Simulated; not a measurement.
**The cluster In₃Sb₂+: inputs that go wrong**

2 inputs were typed for the cluster In₃Sb₂+. Each is run as it stands; the log then has to tell whether the result can be used.

Computed with an electronic-structure code, Gaussian basis. Level: the settings change from run to run.

3 further runs of the same task are left out: 3 set aside as unsound or not needed.

## (1) The molecule

An earlier r2SCAN-D4/def2-SVP relaxation fixed the geometry. In, Sb take a core potential in def2 sets; no spin-orbit term is included.

5 atoms, charge 1, spin multiplicity 1.

Atoms are counted from 1 here; the program's logs count them from 0.

Bond lengths: In1–In2 3.272 Å, In1–Sb5 3.326 Å, In2–Sb4 2.926 Å, In2–Sb5 3.178 Å, In3–Sb4 3.210 Å, In3–Sb5 3.188 Å, Sb4–Sb5 2.681 Å. Angles: In2–In1–Sb5 57.6°, In1–In2–Sb4 114.0°, In1–In2–Sb5 62.1°, Sb4–In2–Sb5 51.9°, Sb4–In3–Sb5 49.5°, In2–Sb4–In3 133.7°, In2–Sb4–Sb5 68.9°, In3–Sb4–Sb5 64.8°, In1–Sb5–In2 60.4°, In1–Sb5–In3 174.8°, In1–Sb5–Sb4 119.6°, In2–Sb5–In3 124.9°, In2–Sb5–Sb4 59.2°, In3–Sb5–Sb4 65.7°.

As a file:

```
atom    x (Å)    y (Å)    z (Å)
 In1  -1.3601   3.0917   0.2270
 In2  -2.3335  -0.0087  -0.1598
 In3   3.0503  -1.6887   0.0305
 Sb4  -0.1402  -1.9450  -0.2116
 Sb5   0.7834   0.5506   0.1139
```

## (2) Attempt 1

Input file in.yaml:

```yaml
crystal:
  periodic: [false, false, false]
  atoms:
    - {symbol: In, position_ang: [-1.360058, 3.091672, 0.227000]}
    - {symbol: In, position_ang: [-2.333460, -0.008665, -0.159822]}
    - {symbol: In, position_ang: [3.050306, -1.688664, 0.030468]}
    - {symbol: Sb, position_ang: [-0.140191, -1.944981, -0.211553]}
    - {symbol: Sb, position_ang: [0.783403, 0.550638, 0.113917]}
basis:
  gaussian: {orbitals: def2-mTZVP, fitting: {mean_field: cc-pVTZ-jkfit}}
total_charge: 1
hamiltonian: {xc: {name: PBEsol}}
scf: {lower_state_search: off}
```

Run with:

```
> dft run in.yaml --threads 4 --pin off --events-out ev --progress --plain --max-ram 4787MiB
```

Log:

```text
Functional definition: PBEsol
  name "PBEsol"
  cite "Perdew et al., Phys. Rev. Lett. 100, 136406 (2008) doi:10.1103/PhysRevLett.100.136406"
  cite "Perdew, Burke & Ernzerhof, Phys. Rev. Lett. 77, 3865 (1996) doi:10.1103/PhysRevLett.77.3865"
  parent pbesol
  exchange = pbesol_x
  correlation = pbesol_c
these checks for a lower state are left out or cut short: stability, starts, cluster_reference, orbital_swaps, neighbouring_geometries, increment
Error: <dir> the basis set cc-pVTZ-JKFIT has no functions for In
```

It took 0.1 s on 4 threads of Arm Neoverse V1, shared host.

Diagnosis: The program refused the input. The fitting set named has no entry for an element of this molecule. Cure: leave the fitting key out, or name a set that covers all elements and suits the basis.

## (3) Attempt 2

Input file in.yaml:

```yaml
crystal:
  periodic: [false, false, false]
  atoms:
    - {symbol: In, position_ang: [-1.360058, 3.091672, 0.227000]}
    - {symbol: In, position_ang: [-2.333460, -0.008665, -0.159822]}
    - {symbol: In, position_ang: [-0.140191, -1.644981, -0.161553]}
    - {symbol: Sb, position_ang: [-0.140191, -1.944981, -0.211553]}
    - {symbol: Sb, position_ang: [0.783403, 0.550638, 0.113917]}
basis:
  gaussian: {orbitals: def2-TZVPP}
total_charge: 1
magnetization: {spin_polarized: true, initial_magnetization: 0}
hamiltonian: {xc: {name: HF}}
correlation: {method: mp2, electrons: all}
scf: {lower_state_search: light}
```

Launched as before.

Log:

```text
Functional definition: HF
  name "HF"
  cite "Fock, Z. Phys. 61, 126 (1930) doi:10.1007/BF01340294"
  parent pbe
  exchange = exact_x
  correlation = 0
2403 factors; integrals over basis functions are off by at most 7.4e-4 eV
mean field evaluation 1: about -17066.1135 eV, gradient 1.2e2 eV
mean field evaluation 2: about -17066.4179 eV, gradient 1.2e2 eV
mean field evaluation 4: about -17084.6047 eV, gradient 1.8e1 eV
mean field evaluation 8: about -17086.0771 eV, gradient 7.3e-1 eV
mean field evaluation 16: about -17086.9795 eV, gradient 2.5e-1 eV
mean field evaluation 32: about -17088.1947 eV, gradient 3.4e-2 eV
Error: SIGTERM received: run cancelled behind 46 evaluations of the mean field
```

Run time: 94 s. Hardware: 4 threads of Arm Neoverse V1, shared host.

What is wrong: Time ran out. One atom was put on top of another. The shortest distance is 0.30 Å (In3–Sb4), against 2.68 Å in the relaxed molecule. Fix: restore the atom's position.

## (4) Summary

```
attempt              level    ended                                                               cause   time
      1  PBEsol/def2-mTZVP  refused  the fitting set named has no entry for an element of this molecule  0.1 s
      2     MP2/def2-TZVPP  timeout                                  one atom was put on top of another   94 s
```

**Reading.** 1 refused, 1 timeout. A refusal costs next to no computing time.
